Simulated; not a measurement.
# Ca3Y: a listed cell, distorted in several ways

How do energy, forces, pressure and gap of Ca3Y change under random distortions, further strains and shifts, swapped elements? Each case is one self-consistent run.

Computed with an electronic-structure code (DFT PBE, scalar-relativistic, plane waves, PAW, unless a step's input says otherwise).

## 1. The structure to begin with

Symmetry: Pm-3m, No. 221, cubic system. Conventional cell: a = 5.413 Å, b = 5.413 Å, c = 5.413 Å, α = 90.00°, β = 90.00°, γ = 90.00°. Ca (site symmetry 4/mmm) has 4 Y at 3.83 Å and 8 Ca at 3.83 Å as nearest neighbours. Around Y (site symmetry m-3m) lie 12 Ca at 3.83 Å.

Coordinates:

```
CELL_PARAMETERS angstrom
5.41281 0.00000 0.00000
0.00000 5.41281 0.00000
0.00000 0.00000 5.41281
ATOMIC_POSITIONS crystal
Ca 0.00000 0.50000 0.50000
Ca 0.50000 0.00000 0.50000
Ca 0.50000 0.50000 0.00000
Y 0.00000 0.00000 0.00000
```

The structure comes from the Materials Project (structure only).

## 2. A change within a subgroup

Against the listed cell: strain xx, yy, zz, yz, xz, xy = +1.2, +10.2, +1.2, +0.0, +0.0, +0.0 %; atoms moved by 0.15 Å root mean square, at most 0.24 Å.

input.yaml

```yaml
crystal:
  lattice:
    - [5.47619097, 0.0, 0.0]
    - [0.0, 5.9633436, 0.0]
    - [0.0, 0.0, 5.47619097]
  atoms:
    - { symbol: Ca, position: [0.0, 0.4762150263, 0.5] }
    - { symbol: Ca, position: [0.5, 0.043896312, 0.5] }
    - { symbol: Ca, position: [0.5, 0.4762150263, 0.0] }
    - { symbol: "Y", position: [0.0, 0.0036736353, 0.0] }
basis:
  ecutwfc: 420
kpoints:
  mp_grid: { grid: [8, 6, 8] }
hamiltonian:
  xc: pbe
scf:
  occupations: { method: gaussian, width: 0.1 }
output:
  forces: true
  stress: true
  eigenvalues: true
```

On the command line:

```
dft run input.yaml --threads 1 --pin off --max-ram 1331MiB --backend cpu --events-out ev --progress --plain --runs-dir out
```

The log of the run, cut to the lines that bear on the results:

```text
Warning: RAYON_NUM_THREADS=1 ignored (pool sized by the plan → 1); use --threads N
[...]
Pseudopotentials: kind: paw
Pseudopotential: Ca, paw, valence charge 10, recommended cutoff 420 eV (normal), Ca.paw
Pseudopotential: Y, paw, valence charge 11, recommended cutoff 420 eV (normal), Y.paw
Functional definition: PBE
[...]
Crystal: 4 atoms, lattice volume = 178.833 Å³
Basis set: ecut = 420 eV, 3503 PW (Γ), exchange–correlation on 80×80×80 points (8 copies of the dense FFT grid, shifted against one another)
Bands: 25, of which v1, the nominal top of the filled ones, is band 21 counted from 1 (20 counted from 0)
Symmetry: 8 space group operations
Space group: P4mm (ITA 99), of the structure as read, at distance tolerance 5.6e-5 Å
k-points: 60 of 384 (time reversal used)
[...]
SCF iter   1: F=—  HF=-9298.421635 eV  |F-HF|=—  |Δ(HF+E_count)|=         —  Δρ=2.63e-3  dr2=2.31e-2  ethr=1.77e-3  ⟨swp⟩=6.9  Hψ=7207  notcnv=0
[...]
SCF iter   7: F=-9298.420475 eV  HF=-9298.420475 eV  |F-HF|=1.70e-8  |Δ(HF+E_count)|=   3.23e-9  Δρ=2.94e-6  dr2=2.47e-8  ethr=2.44e-10  ⟨swp⟩=6.2  Hψ=6768  notcnv=0
[...]
SCF converged after 7 iterations
Free energy (F): -9298.420475 eV
[...]
E sigma→0 (E₀):  -9298.402213 eV
Entropy (-TS):   -0.036524 eV (-9.131 meV/atom)
Fermi energy:    4.991068 eV
[...]
--- Forces (eV/Å), atoms counted from 1 ---
  atom   1  Ca     0.00000000     0.39013259     0.00000000
  atom   2  Ca    -0.00000000    -0.66787845    -0.00000000
  atom   3  Ca    -0.00000000     0.39013259     0.00000000
  atom   4  Y     -0.00000000    -0.11237521    -0.00000000
[...]
--- Stress (GPa, compression-positive) ---
       -1.673357      -0.000000       0.000000
        0.000000      -2.402645      -0.000000
        0.000000      -0.000000      -1.673357
  P = ⅓ Tr σ = -1.9165 GPa (-19.165 kbar)
--- Band table (eV; the first three rows and the last of 60) ---
  k-point 0: bands = ["-38.9896", "-37.0246", "-37.0140", "-36.9577", "-18.9111", "-18.9111", "-18.9060", "-18.0521", "-18.0521", "-18.0204", "-17.9800", "-17.9688", "-17.9688", "-17.9355", "-17.9223", "-17.9223", "1.0095", "4.1258", "4.2796", "4.5790", "5.1530", "5.1530", "5.2411", [...]
[...]
```

It took 9.7 s on 1 thread of an x86-64 CPU, shared host; peak memory 0.52 GiB.

## 3. A distortion of lower symmetry

Against the listed cell: strain xx, yy, zz, yz, xz, xy = -3.1, +2.9, +2.9, +1.7, +2.5, +2.5 %; atoms moved by 0.25 Å root mean square, at most 0.29 Å.

input.yaml

```yaml
crystal:
  lattice:
    - [5.2441439339, 0.1377559382, 0.1377559382]
    - [0.1377559382, 5.5689123539, 0.0939122014]
    - [0.1377559382, 0.0939122014, 5.5689123539]
  atoms:
    - { symbol: Ca, position: [0.027524384, 0.4695789944, 0.4695789944] }
    - { symbol: Ca, position: [0.4622056194, 0.0093753055, 0.5046349355] }
    - { symbol: Ca, position: [0.4622056194, 0.5046349355, 0.0093753055] }
    - { symbol: "Y", position: [0.0480643771, 0.0164107646, 0.0164107646] }
basis:
  ecutwfc: 420
kpoints:
  mp_grid: { grid: [8, 8, 8] }
hamiltonian:
  xc: pbe
scf:
  occupations: { method: gaussian, width: 0.1 }
output:
  forces: true
  stress: true
  eigenvalues: true
```

On the command line:

```
dft run input.yaml --threads 1 --pin off --max-ram 1331MiB --backend cpu --events-out ev --progress --plain --runs-dir out
```

The log of the run, cut to the lines that bear on the results:

```text
Warning: RAYON_NUM_THREADS=1 ignored (pool sized by the plan → 1); use --threads N
[...]
Pseudopotentials: kind: paw
Pseudopotential: Ca, paw, valence charge 10, recommended cutoff 420 eV (normal), Ca.paw
Pseudopotential: Y, paw, valence charge 11, recommended cutoff 420 eV (normal), Y.paw
Functional definition: PBE
[...]
Crystal: 4 atoms, lattice volume = 162.381 Å³
Basis set: ecut = 420 eV, 3201 PW (Γ), exchange–correlation on 72×80×80 points (8 copies of the dense FFT grid, shifted against one another)
Bands: 25, of which v1, the nominal top of the filled ones, is band 21 counted from 1 (20 counted from 0)
Symmetry: 2 space group operations
Space group: Cm (ITA 8), of the structure as read, at distance tolerance 5.5e-5 Å
k-points: 150 of 512 (time reversal used)
[...]
SCF iter   1: F=—  HF=-9298.154460 eV  |F-HF|=—  |Δ(HF+E_count)|=         —  Δρ=2.03e-3  dr2=9.65e-3  ethr=1.77e-3  ⟨swp⟩=6.8  Hψ=18366  notcnv=0
[...]
SCF iter   7: F=-9298.156095 eV  HF=-9298.156095 eV  |F-HF|=1.46e-8  |Δ(HF+E_count)|=   3.42e-9  Δρ=2.77e-6  dr2=3.18e-8  ethr=2.44e-10  ⟨swp⟩=6.1  Hψ=14870  notcnv=0
[...]
SCF converged after 7 iterations
Free energy (F): -9298.156095 eV
[...]
E sigma→0 (E₀):  -9298.134564 eV
Entropy (-TS):   -0.043062 eV (-10.765 meV/atom)
Fermi energy:    5.676693 eV
[...]
--- Forces (eV/Å), atoms counted from 1 ---
  atom   1  Ca    -0.90390306     0.63348363     0.63348363
  atom   2  Ca     0.96524293    -0.43963249    -0.04789136
  atom   3  Ca     0.96524293    -0.04789136    -0.43963249
  atom   4  Y     -1.02655727    -0.14594813    -0.14594813
[...]
--- Stress (GPa, compression-positive) ---
        0.193360      -1.115906      -1.115906
       -1.115906       0.621734      -0.249261
       -1.115906      -0.249261       0.621734
  P = ⅓ Tr σ = 0.4789 GPa (4.789 kbar)
--- Band table (eV; the first three rows and the last of 150) ---
[... band rows left out ...]
[...]
```

Run time: 22 s. Hardware: 1 thread of an x86-64 CPU, shared host; peak memory 0.72 GiB.

## 4. One element swapped, cell strained: Ca → Be, first probe

The change: Be takes all sites of Ca, and lengths are scaled by 0.799 as a first guess of the size; strain xx, yy, zz, yz, xz, xy = -3.1, -3.1, -3.1, +0.0, +0.0, +0.0 %.

input.yaml

```yaml
crystal:
  lattice:
    - [4.194773595, 0.0, 0.0]
    - [0.0, 4.194773595, 0.0]
    - [0.0, 0.0, 4.194773595]
  atoms:
    - { symbol: Be, position: [0.0, 0.5, 0.5] }
    - { symbol: Be, position: [0.5, 0.0, 0.5] }
    - { symbol: Be, position: [0.5, 0.5, 0.0] }
    - { symbol: "Y", position: [0.0, 0.0, 0.0] }
basis:
  ecutwfc: 420
kpoints:
  mp_grid: { grid: [4, 4, 4] }
hamiltonian:
  xc: pbe
scf:
  occupations: { method: gaussian, width: 0.1 }
output:
  forces: true
  stress: true
  eigenvalues: true
```

On the command line:

```
dft run input.yaml --threads 1 --pin off --max-ram 1331MiB --backend cpu --events-out ev --progress --plain --runs-dir out
```

The log of the run, cut to the lines that bear on the results:

```text
Warning: RAYON_NUM_THREADS=1 ignored (pool sized by the plan → 1); use --threads N
[...]
Pseudopotentials: kind: paw
Pseudopotential: Be, paw, valence charge 2, recommended cutoff 420 eV (normal), Be.paw
Pseudopotential: Y, paw, valence charge 11, recommended cutoff 420 eV (normal), Y.paw
Functional definition: PBE
[...]
Crystal: 4 atoms, lattice volume = 73.812 Å³
Basis set: ecut = 420 eV, 1419 PW (Γ), exchange–correlation on 60×60×60 points (8 copies of the dense FFT grid, shifted against one another)
Bands: 13, of which v1, the nominal top of the filled ones, is band 9 counted from 1 (8 counted from 0)
Symmetry: 48 space group operations
Space group: Pm-3m (ITA 221), of the structure as read, at distance tolerance 4.2e-5 Å
k-points: 10 of 64
[...]
SCF iter   1: F=—  HF=-4124.410106 eV  |F-HF|=—  |Δ(HF+E_count)|=         —  Δρ=2.66e-3  dr2=7.00e-3  ethr=1.77e-3  ⟨swp⟩=5.4  Hψ=716  notcnv=0
[...]
SCF iter   6: F=-4124.407935 eV  HF=-4124.407935 eV  |F-HF|=7.53e-10  |Δ(HF+E_count)|=   7.46e-8  Δρ=2.50e-6  dr2=5.56e-9  ethr=5.88e-10  ⟨swp⟩=3.9  Hψ=376  notcnv=0
[...]
SCF converged after 6 iterations
Free energy (F): -4124.407935 eV
[...]
E sigma→0 (E₀):  -4124.390747 eV
Entropy (-TS):   -0.034375 eV (-8.594 meV/atom)
Fermi energy:    5.664419 eV
[...]
--- Forces (eV/Å), atoms counted from 1 ---
  atom   1  Be     0.00000000     0.00000000    -0.00000000
  atom   2  Be     0.00000000    -0.00000000    -0.00000000
  atom   3  Be     0.00000000     0.00000000    -0.00000000
  atom   4  Y     -0.00000000    -0.00000000    -0.00000000
[...]
--- Stress (GPa, compression-positive) ---
       -9.308030      -0.000000       0.000000
        0.000000      -9.308030       0.000000
        0.000000       0.000000      -9.308030
  P = ⅓ Tr σ = -9.3080 GPa (-93.080 kbar)
--- Band table (eV; the first three rows and the last of 10) ---
  k-point 0: bands = ["-36.1038", "-16.1125", "-16.1125", "-16.1125", "-0.8081", "5.0188", "5.0188", "5.8763", "5.8763", "5.8763", "9.0092", "9.0092", "9.0092"]
[...]
```

It took 0.47 s on 1 thread of an x86-64 CPU, shared host; peak memory 0.33 GiB.

## 5. Substitution of an element, cell strained: Ca → Be

Edit input.yaml of step 4 so:

```diff
@@ -13,3 +13,3 @@
 kpoints:
-  mp_grid: { grid: [4, 4, 4] }
+  mp_grid: { grid: [10, 10, 10] }
 hamiltonian:
@@ -22 +22,2 @@
   eigenvalues: true
+  populations: true
```

On the command line:

```
dft run input.yaml --threads 1 --pin off --max-ram 1331MiB --backend cpu --events-out ev --progress --plain --runs-dir out
```

The log of the run, cut to the lines that bear on the results:

```text
Warning: RAYON_NUM_THREADS=1 ignored (pool sized by the plan → 1); use --threads N
[...]
Pseudopotentials: kind: paw
Pseudopotential: Be, paw, valence charge 2, recommended cutoff 420 eV (normal), Be.paw
Pseudopotential: Y, paw, valence charge 11, recommended cutoff 420 eV (normal), Y.paw
Functional definition: PBE
[...]
Crystal: 4 atoms, lattice volume = 73.812 Å³
Basis set: ecut = 420 eV, 1419 PW (Γ), exchange–correlation on 60×60×60 points (8 copies of the dense FFT grid, shifted against one another)
Bands: 13, of which v1, the nominal top of the filled ones, is band 9 counted from 1 (8 counted from 0)
Symmetry: 48 space group operations
Space group: Pm-3m (ITA 221), of the structure as read, at distance tolerance 4.2e-5 Å
k-points: 56 of 1000
[...]
SCF iter   1: F=—  HF=-4124.532567 eV  |F-HF|=—  |Δ(HF+E_count)|=         —  Δρ=2.44e-3  dr2=9.38e-3  ethr=1.77e-3  ⟨swp⟩=5.6  Hψ=4075  notcnv=0
[...]
Free energy (F): -4124.529414 eV
[...]
E sigma→0 (E₀):  -4124.521678 eV
Entropy (-TS):   -0.015471 eV (-3.868 meV/atom)
Fermi energy:    5.573060 eV
[...]
--- Forces (eV/Å), atoms counted from 1 ---
  atom   1  Be     0.00000000    -0.00000000    -0.00000000
  atom   2  Be     0.00000000    -0.00000000     0.00000000
  atom   3  Be     0.00000000     0.00000000    -0.00000000
  atom   4  Y     -0.00000000     0.00000000     0.00000000
[...]
--- Stress (GPa, compression-positive) ---
       -9.609698       0.000000       0.000000
        0.000000      -9.609698       0.000000
       -0.000000       0.000000      -9.609698
  P = ⅓ Tr σ = -9.6097 GPa (-96.097 kbar)
--- Band table (eV; the first three rows and the last of 56) ---
  k-point 0: bands = ["-36.2003", "-16.2046", "-16.2046", "-16.2046", "-0.7985", "4.9897", "4.9897", "5.8932", "5.8932", "5.8932", "8.9487", "8.9487", "8.9487"]
[...]
--- Löwdin populations: 4 sites ---
  site symbol       q [e]
     0     Be      1.1172
     1     Be      1.1172
     2     Be      1.1172
     3      Y     12.0272
  spilling = 0.095361 (of n_electrons = 17.000000)
```

Run time: 1.8 s. Hardware: 1 thread of an x86-64 CPU, shared host; peak memory 0.38 GiB.

By site:

```
atom  Löwdin electrons
 Be1              1.12
 Be2              1.12
 Be3              1.12
  Y4             12.03
```

The Löwdin counts miss 1.62 of the 17 electrons, which the atomic orbitals do not span, so they are no charges.

[end of part 1 of 2]
